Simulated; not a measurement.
**AlNi3: energy landscapes**

The task, for AlNi3: see how energy and stress answer to the strain pattern (0, 0, 0, 0, 1, 0) and map the energy as every Ni atom is pushed off its site.

Computed with an electronic-structure code (DFT PBEsol, scalar-relativistic, plane waves, PAW, unless a step's input says otherwise).

2 further runs of the same task are left out: 2 set aside as unsound or not needed.

## 1. The structure to begin with

The structure is cubic, space group Pm-3m (No. 221). Conventional cell: a = 3.519 Å, b = 3.519 Å, c = 3.519 Å, α = 90.00°, β = 90.00°, γ = 90.00°. Around Al (site symmetry m-3m) lie 12 Ni at 2.49 Å. Ni (site symmetry 4/mmm) is surrounded by 4 Al at 2.49 Å and 8 Ni at 2.49 Å.

As a file:

```cif
data_structure
_symmetry_space_group_name_H-M 'P 1'
_symmetry_Int_Tables_number 1
_cell_length_a 3.5191
_cell_length_b 3.5191
_cell_length_c 3.5191
_cell_angle_alpha 90.000
_cell_angle_beta 90.000
_cell_angle_gamma 90.000
_cell_volume 43.58
loop_
_atom_site_label
_atom_site_type_symbol
_atom_site_fract_x
_atom_site_fract_y
_atom_site_fract_z
_atom_site_occupancy
Al1 Al 0.00000 0.00000 0.00000 1
Ni1 Ni 0.00000 0.50000 0.50000 1
Ni2 Ni 0.50000 0.00000 0.50000 1
Ni3 Ni 0.50000 0.50000 0.00000 1
```

It goes back to an entry of the Materials Project, which need not be the stable form.

This cell was relaxed beforehand with the same method: volume 10.90 Å³/atom, gap on the mesh none (metal), site moments up to 0.3 μB.

## 2. The reference cell

The reference gives a free energy of -17941.2642 eV, pressure 0.00 GPa, largest force 0.000 eV/Å and gap on the mesh none (metal). It was computed beforehand with the settings of the runs below.

## 3. The scan: a strain scan

The cell is strained by ε times the Voigt pattern (0, 0, 0, 0, 1, 0) (xx, yy, zz, yz, xz, xy; engineering shear), with fractional coordinates fixed (clamped ions). The stress on the pattern is the sum of the stress components weighted by it, tension positive.

## 4. ε = -0.1000

File input.yaml:

```yaml
crystal:
  lattice:
    - [3.5190923421, 0.0, -0.1759546171]
    - [0.0, 3.5190923421, 0.0]
    - [-0.1759546171, 0.0, 3.5190923421]
  atoms:
    - { symbol: Al, position: [0.0, 0.0, 0.0] }
    - { symbol: Ni, position: [0.0, 0.5, 0.5], spin: 0.28 }
    - { symbol: Ni, position: [0.5, 0.0, 0.5], spin: 0.28 }
    - { symbol: Ni, position: [0.5, 0.5, 0.0], spin: 0.28 }
basis:
  ecutwfc: 420
kpoints:
  mp_grid: { grid: [14, 14, 14] }
hamiltonian:
  xc: pbesol
scf:
  occupations: { method: gaussian, width: 0.15 }
output:
  forces: true
  stress: true
  eigenvalues: true
  populations: true
  write_density: true
  write_potential: true
  elf: true
  volumetric_format: npy
magnetization:
  spin_polarized: true
```

Run with:

```console
dft run input.yaml --threads 1 --pin off --max-ram 2560MiB --backend cpu --events-out ev --progress --plain --runs-dir out
```

The log of the run:

```text
Warning: RAYON_NUM_THREADS=1 ignored (pool sized by the plan → 1); use --threads N
Engine: dft, aarch64-unknown-linux-gnu
Pseudopotentials: kind: paw
Pseudopotential: Al, paw, valence charge 3, recommended cutoff 420 eV (normal), Al.paw
Pseudopotential: Ni, paw, valence charge 18, recommended cutoff 420 eV (normal), Ni.paw
Functional definition: PBEsol
  exchange = pbesol_x
  correlation = pbesol_c
Crystal: 4 atoms, lattice volume = 43.472 Å³
Basis set: ecut = 420 eV, 853 PW (Γ), exchange–correlation on 48×48×48 points (8 copies of the dense FFT grid, shifted against one another)
Bands: 35, of which v1, the nominal top of the filled ones, is band 29 counted from 1 (28 counted from 0)
Symmetry: 8 space group operations
Space group: Cmmm (ITA 65), of the structure as read, at distance tolerance 3.5e-5 Å
Magnetic group: BNS 65.481 (UNI 579), of the structure as read, at distance tolerance 3.5e-5 Å
k-points: 456 of 2744
Non-local potential: Al, projectors of the file, l = 0: 2, l = 1: 2, l = 2: 1
Non-local potential: Ni, projectors of the file, l = 0: 3, l = 1: 2, l = 2: 3, l = 3: 1
PAW form: soft (Blöchl's): semilocal exchange-correlation on the pseudo side does not see the compensation charge
PAW frozen core: Al, regenerated for the run's functional, and the local potential with it (the file was generated under x = pbe(κ = 0.804, μ = 0.2195149727645171), c = pbe(β = 0.06672455060314922))
PAW frozen core: Ni, regenerated for the run's functional, and the local potential with it (the file was generated under x = pbe(κ = 0.804, μ = 0.2195149727645171), c = pbe(β = 0.06672455060314922))
PAW one-centre angular grid: Al, 110 points (default); XC on 64 Gauss nodes
PAW one-centre angular grid: Ni, 590 points (default); XC on 64 Gauss nodes
Initial density: superposition of atomic densities (chi_scale 0.1, normalization cell)
Starting moments: Σ|m| = 0.84 μB on 3 of 4 sites
Initial wavefunctions: pseudopotential atomic-orbital guess
Functional: x = pbesol(κ = 0.804, μ = 0.12345679012345678), c = pbesol(β = 0.046)
SCF iter   1: F=—  HF=-17938.487224 eV  |F-HF|=—  |Δ(HF+E_count)|=         —  Δρ=6.57e-2 (↑6.57e-2 ↓4.71e-2)  dr2=2.94e0  dr2_m=6.88e-2  M=0.422 μB ∫|m|=0.508 μB  β_m=0.30  ethr=3.10e-3  ⟨swp⟩=5.0  Hψ=104379  notcnv=0
Mixer restart at iter 1: flushing history
preconditioner: auto → Kerker (q_TF=auto, 2.854 Å⁻¹)  [metal: Δε(μ)=0.002 eV  Ē_g=7.197 eV  σ=0.150 eV  W_gap=0.01  n_scr=18 (ndim 8)  ℏωp=32.4 eV  f_vac=0.000  D(μ)=3.89/eV (n_scr^D=52)]
spin=Collinear: Kerker preconditioning applied to the charge; magnetization (m = ρ↑ − ρ↓) channel mixes plain (no charge-response kernel on spin).
SCF iter   2: F=—  HF=-17937.535173 eV  |F-HF|=—  |Δ(HF+E_count)|=   9.52e-1  Δρ=2.10e-2 (↑1.79e-2 ↓2.10e-2)  dr2=3.68e-1  dr2_m=6.22e-3  M=0.609 μB ∫|m|=0.695 μB  β_m=0.29  ethr=3.10e-3  ⟨swp⟩=2.2  Hψ=55655  notcnv=0  defer=1216
SCF iter   3: F=—  HF=-17938.628574 eV  |F-HF|=—  |Δ(HF+E_count)|=    1.09e0  Δρ=1.78e-2 (↑1.56e-2 ↓1.78e-2)  dr2=3.66e-1  dr2_m=4.02e-3  M=0.600 μB ∫|m|=0.692 μB  β_m=0.64  ethr=6.46e-4  ⟨swp⟩=2.9  Hψ=51521  notcnv=0  defer=1215
SCF iter   4: F=—  HF=-17940.888603 eV  |F-HF|=—  |Δ(HF+E_count)|=    2.26e0  Δρ=2.64e-2 (↑2.15e-2 ↓2.64e-2)  dr2=8.50e-1  dr2_m=3.25e-3  M=0.511 μB ∫|m|=0.616 μB  β_m=0.39  ethr=6.41e-4  ⟨swp⟩=2.1  Hψ=51435  notcnv=0  defer=1215
SCF iter   5: F=—  HF=-17940.890516 eV  |F-HF|=—  |Δ(HF+E_count)|=   1.91e-3  Δρ=6.63e-3 (↑5.83e-3 ↓6.63e-3)  dr2=6.49e-2  dr2_m=4.11e-4  M=0.468 μB ∫|m|=0.558 μB  β_m=0.63  ethr=6.41e-4  ⟨swp⟩=2.0  Hψ=53325  notcnv=0  defer=1256
SCF iter   6: F=—  HF=-17941.066117 eV  |F-HF|=—  |Δ(HF+E_count)|=   1.76e-1  Δρ=5.21e-3 (↑5.18e-3 ↓5.21e-3)  dr2=2.79e-2  dr2_m=3.69e-5  M=0.402 μB ∫|m|=0.492 μB  β_m=0.68  ethr=1.14e-4  ⟨swp⟩=2.0  Hψ=52180  notcnv=0  defer=1272
SCF iter   7: F=—  HF=-17941.063479 eV  |F-HF|=—  |Δ(HF+E_count)|=   2.64e-3  Δρ=3.97e-3 (↑3.97e-3 ↓3.95e-3)  dr2=1.64e-2  dr2_m=1.23e-5  M=0.407 μB ∫|m|=0.498 μB  β_m=0.66  ethr=4.90e-5  ⟨swp⟩=2.1  Hψ=54711  notcnv=0  defer=1264
SCF iter   8: F=—  HF=-17941.062885 eV  |F-HF|=—  |Δ(HF+E_count)|=   5.94e-4  Δρ=1.33e-3 (↑1.33e-3 ↓1.25e-3)  dr2=1.83e-3  dr2_m=1.48e-6  M=0.415 μB ∫|m|=0.505 μB  β_m=0.76  ethr=2.88e-5  ⟨swp⟩=2.2  Hψ=45100  notcnv=0  defer=1257
SCF iter   9: F=—  HF=-17941.064001 eV  |F-HF|=—  |Δ(HF+E_count)|=   1.12e-3  Δρ=6.31e-4 (↑6.31e-4 ↓6.26e-4)  dr2=5.18e-4  dr2_m=1.48e-7  M=0.417 μB ∫|m|=0.508 μB  β_m=0.88  ethr=3.21e-6  ⟨swp⟩=2.2  Hψ=42135  notcnv=0  defer=1258
SCF iter  10: F=—  HF=-17941.064378 eV  |F-HF|=—  |Δ(HF+E_count)|=   3.77e-4  Δρ=2.28e-4 (↑1.98e-4 ↓2.28e-4)  dr2=5.63e-5  dr2_m=1.46e-7  M=0.419 μB ∫|m|=0.510 μB  β_m=0.94  ethr=9.08e-7  ⟨swp⟩=2.0  Hψ=43807  notcnv=0  defer=1258
SCF iter  11: F=—  HF=-17941.064385 eV  |F-HF|=—  |Δ(HF+E_count)|=   6.94e-6  Δρ=4.97e-5 (↑4.97e-5 ↓4.25e-5)  dr2=2.66e-6  dr2_m=1.60e-8  M=0.420 μB ∫|m|=0.512 μB  β_m=0.97  ethr=9.89e-8  ⟨swp⟩=2.0  Hψ=46482  notcnv=0  defer=1258
SCF iter  12: F=—  HF=-17941.064385 eV  |F-HF|=—  |Δ(HF+E_count)|=   1.83e-7  Δρ=1.25e-5 (↑1.25e-5 ↓1.24e-5)  dr2=1.79e-7  dr2_m=4.52e-9  M=0.420 μB ∫|m|=0.512 μB  β_m=0.98  ethr=4.67e-9  ⟨swp⟩=2.0  Hψ=48903  notcnv=0  defer=1258
SCF iter  13: F=—  HF=-17941.064385 eV  |F-HF|=—  |Δ(HF+E_count)|=   2.58e-8  Δρ=1.06e-5 (↑1.06e-5 ↓1.02e-5)  dr2=1.25e-7  dr2_m=4.76e-9  M=0.420 μB ∫|m|=0.512 μB  β_m=0.99  ethr=3.14e-10  ⟨swp⟩=1.5  Hψ=32691  notcnv=0  defer=1258
SCF iter  14: F=—  HF=-17941.064385 eV  |F-HF|=—  |Δ(HF+E_count)|=   1.69e-8  Δρ=5.64e-6 (↑3.66e-6 ↓5.64e-6)  dr2=2.06e-8  dr2_m=2.00e-9  M=0.421 μB ∫|m|=0.512 μB  β_m=1.00  ethr=2.20e-10  ⟨swp⟩=2.0  Hψ=43659  notcnv=0  defer=1258
SCF iter  15: F=—  HF=-17941.064385 eV  |F-HF|=—  |Δ(HF+E_count)|=   2.82e-9  Δρ=3.87e-6 (↑3.87e-6 ↓1.48e-6)  dr2=6.47e-9  dr2_m=9.73e-10  M=0.421 μB ∫|m|=0.512 μB  β_m=1.00  ethr=3.62e-11  ⟨swp⟩=2.0  Hψ=45064  notcnv=0  defer=1258
SCF iter  16: F=-17941.064385 eV  HF=-17941.064385 eV  |F-HF|=1.45e-8  |Δ(HF+E_count)|=   1.14e-9  Δρ=4.13e-6 (↑3.17e-6 ↓4.13e-6)  dr2=1.52e-8  dr2_m=1.01e-10  M=0.421 μB ∫|m|=0.512 μB  ethr=1.13e-11  ⟨swp⟩=10.3  Hψ=203033  notcnv=0
SCF 1 converged in 16 iterations: F = -17941.064385 eV  dr2 = 1.52e-8
SCF converged after 16 iterations
Magnetization: 0.4206 μB (28.7103 up, 28.2897 down)
Absolute magnetization: 0.5125 μB (∫|ρ↑−ρ↓|, with the PAW one-centre terms)
Spin contamination: 0.0081 ħ² per cell (⟨S²⟩ above its minimum at these occupations)
Per-site moments (μB) at R_I (Å): [(-0.007264431542571404, 0.9751315842625778), (0.1546417870886735, 0.9751315842625778), (0.15448247853154673, 0.9751315842625778), (0.15464178708867346, 0.9751315842625778)]
Free energy (F): -17941.064385 eV
Harris-Foulkes:  -17941.064385 eV  (|F-HF|=1.45e-8)
Internal energy: -17941.017285 eV  (E = F + TS)
E sigma→0 (E₀):  -17941.040835 eV
Entropy (-TS):   -0.047100 eV (-11.775 meV/atom)
Fermi energy:    16.414328 eV
--- Per-component energies (eV) ---
  E_band       = -899.194352
  E_kinetic    = 881.149858
  E_local      = -11853.099317  (includes V_loc(G=0)·N_el)
  E_nonlocal   = 1920.257973
  E_hartree    = 5046.008913
  E_xc         = -296.549008
  E_vxc        = -362.000319  (∫ρ·V_xc dr)
  E_paw        = -5241.423750  (= ΣΔE_a)
  E_vpaw       = -1577.539177  (= ΣTr[D̂ρ^β])
  E_aug_tail   = 0.001373  (compensation charges beyond the density's cutoff)
  E_ewald      = -8397.974333
  E_core_change = 0.611006  (= ΣΔE_core)
  E_smearing   = -0.047100  (= −TS)
  E_closure    = 0.000000  (closes the sum)
  Σ components = -17941.064385   (vs F -17941.064385, Δ=0.00e0)
--- Forces (eV/Å), atoms counted from 1 ---
  atom   1  Al    -0.00000000     0.00000000    -0.00000000
  atom   2  Ni     0.00000000     0.00000000     0.00000000
  atom   3  Ni     0.00000000     0.00000000     0.00000000
  atom   4  Ni    -0.00000000     0.00000000     0.00000000
  max |Σ_I F_I| component: 8.91e-29 eV/Å
--- Stress (GPa, compression-positive) ---
        3.444484       0.000000      14.680558
        0.000000      -0.230798       0.000000
       14.680558       0.000000       3.444484
  P = ⅓ Tr σ = 2.2194 GPa (22.194 kbar)
--- Band table (eV; the first three rows and the last of 912) ---
  k-point 0 ↑: bands = ["-86.3738", "-86.3411", "-86.3318", "-47.0367", "-47.0161", "-46.9669", "-46.8868", "-46.8715", "-46.8669", "-46.8163", "-46.8083", "-46.7926", "6.1505", "11.8755", "12.5834", "12.6214", "12.9190", "12.9569", "13.0802", "14.7649", "14.9582", "15.3260", "15.9305", "15.9415", "16.1930", "16.4352", "16.4828", "16.5396", "17.1649", "17.2216", "17.4376", "23.1706", "23.2717", "24.1071", "27.1490"]
  k-point 1 ↑: bands = ["-86.3734", "-86.3412", "-86.3322", "-47.0342", "-47.0157", "-46.9658", "-46.8871", "-46.8718", "-46.8668", "-46.8184", "-46.8090", "-46.7934", "6.2151", "11.8973", "12.5702", "12.6379", "12.9353", "12.9692", "13.0900", "14.7470", "14.9218", "15.2866", "15.8993", "15.9339", "16.1447", "16.2598", "16.3666", "16.4627", "17.0213", "17.5032", "17.5873", "23.1818", "23.4726", "24.3092", "26.8867"]
  k-point 2 ↑: bands = ["-86.3722", "-86.3414", "-86.3332", "-47.0269", "-47.0146", "-46.9626", "-46.8881", "-46.8728", "-46.8668", "-46.8244", "-46.8112", "-46.7957", "6.4081", "11.9388", "12.4611", "12.7548", "12.9827", "13.0058", "13.1182", "14.6966", "14.8192", "15.1735", "15.7708", "15.9276", "15.9597", "15.9654", "16.1725", "16.4613", "16.4625", "18.0553", "18.0981", "23.1627", "23.7237", "25.0898", "26.2911"]
  k-point 455 ↓: bands = ["-86.1627", "-86.1624", "-86.1457", "-46.8567", "-46.8534", "-46.7769", "-46.7565", "-46.6915", "-46.6610", "-46.6266", "-46.5861", "-46.5853", "10.5976", "12.2212", "12.4001", "12.5676", "13.8567", "14.1300", "14.1825", "14.4260", "14.7049", "14.7477", "14.9224", "15.1455", "15.5112", "15.5252", "15.5652", "16.2632", "16.3079", "16.4799", "16.6260", "19.9518", "20.0899", "21.0250", "21.4871"]
--- Löwdin populations: 4 sites ---
  site symbol       q [e]    m [muB]
     0     Al      3.5326    -0.0225
     1     Ni     17.6320     0.1525
     2     Ni     17.6332     0.1520
     3     Ni     17.6320     0.1525
  spilling = 0.010004 (of n_electrons = 57.000000)
```

Run time: 2.1 min. Hardware: 1 thread of Arm Neoverse V2, shared host; peak memory 1.1 GiB.

Per atom:

```csv
atom,moment in the atom's sphere (μB),Löwdin electrons
Al1,-0.01,3.53
Ni2,0.15,17.63
Ni3,0.15,17.63
Ni4,0.15,17.63
```

The Löwdin counts miss 0.57 of the 57 electrons, which the atomic orbitals do not span, so they are no charges.

Axes a, b and c in the maps are those of this run's conventional cell (a, b, c = 4.728, 5.226, 3.519 Å).

Density in a lattice plane of the grid's cell (edges 4.73 and 5.23 Å, at 0.000 of the third edge), which holds Al and Ni.

Ten even steps from ' ' (0.06 e/Å³) to '@' (60.53 e/Å³):
```
                  ..--++--..                
                      ..                    
                                            
                                            
                                            
                                            
                                            
..                                          
++--..                                  ..--
@@**::                                  ::**
++--..                                  ..--
..                                          
                                            
                                            
                                            
                                            
                                            
                      ..                    
                  ..--++--..                
                  ::**@@**::                
```
Columns run along the first of these edges and rows up along the second, over one cell in 22 and 20 even steps from the bottom left corner. Atoms in the plane (fractional): Al at (0.00, 0.00), Al at (0.50, 0.50), Ni at (1.00, 0.50), Ni at (0.50, 1.00).

ELF in the same plane.

Values, 12 rows by 10 columns:
```
0.02 0.14 0.47 0.24 0.29 0.43 0.29 0.24 0.47 0.14
0.35 0.40 0.39 0.27 0.19 0.22 0.19 0.27 0.39 0.40
0.34 0.33 0.31 0.31 0.33 0.34 0.33 0.31 0.31 0.33
0.22 0.19 0.27 0.39 0.40 0.35 0.40 0.39 0.27 0.19
0.43 0.29 0.24 0.47 0.14 0.02 0.14 0.47 0.24 0.29
0.73 0.40 0.25 0.48 0.05 0.14 0.05 0.48 0.25 0.40
0.43 0.29 0.24 0.47 0.14 0.02 0.14 0.47 0.24 0.29
0.22 0.19 0.27 0.39 0.40 0.35 0.40 0.39 0.27 0.19
0.34 0.33 0.31 0.31 0.33 0.34 0.33 0.31 0.31 0.33
0.35 0.40 0.39 0.27 0.19 0.22 0.19 0.27 0.39 0.40
0.02 0.14 0.47 0.24 0.29 0.43 0.29 0.24 0.47 0.14
0.14 0.05 0.48 0.25 0.40 0.73 0.40 0.25 0.48 0.05
```
Columns run along the first of these edges and rows up along the second, over one cell in 10 and 12 even steps from the bottom left corner. Atoms in the plane (fractional): Al at (0.00, 0.00), Al at (0.50, 0.50), Ni at (1.00, 0.50), Ni at (0.50, 1.00).

Both are smooth fields of the valence electrons: close to the nuclei they are not physical.

Spin density (up less down) in a lattice plane of the grid's cell (edges 4.73 and 5.23 Å, at 0.000 of the third edge), which holds Al and Ni.

Ten even steps from '0' (0.00 e/Å³) to '9' (0.66 e/Å³):
```
0000000000242000000000
0000000000000000000000
0000000000000000000000
0000000000000000000000
0000000000000000000000
0000000000000000000000
0000000000000000000000
0000000000000000000000
4200000000000000000002
9510000000000000000015
4200000000000000000002
0000000000000000000000
0000000000000000000000
0000000000000000000000
0000000000000000000000
0000000000000000000000
0000000000000000000000
0000000000000000000000
0000000000242000000000
0000000001595100000000
```
Columns run along the first of these edges and rows up along the second, over one cell in 22 and 20 even steps from the bottom left corner. Atoms in the plane (fractional): Al at (0.00, 0.00), Al at (0.50, 0.50), Ni at (1.00, 0.50), Ni at (0.50, 1.00).

Outside the cores ELF peaks at 0.53 beside Al, off the lines to its neighbours, 1.0 Å from Al.

[end of part 1 of 2]
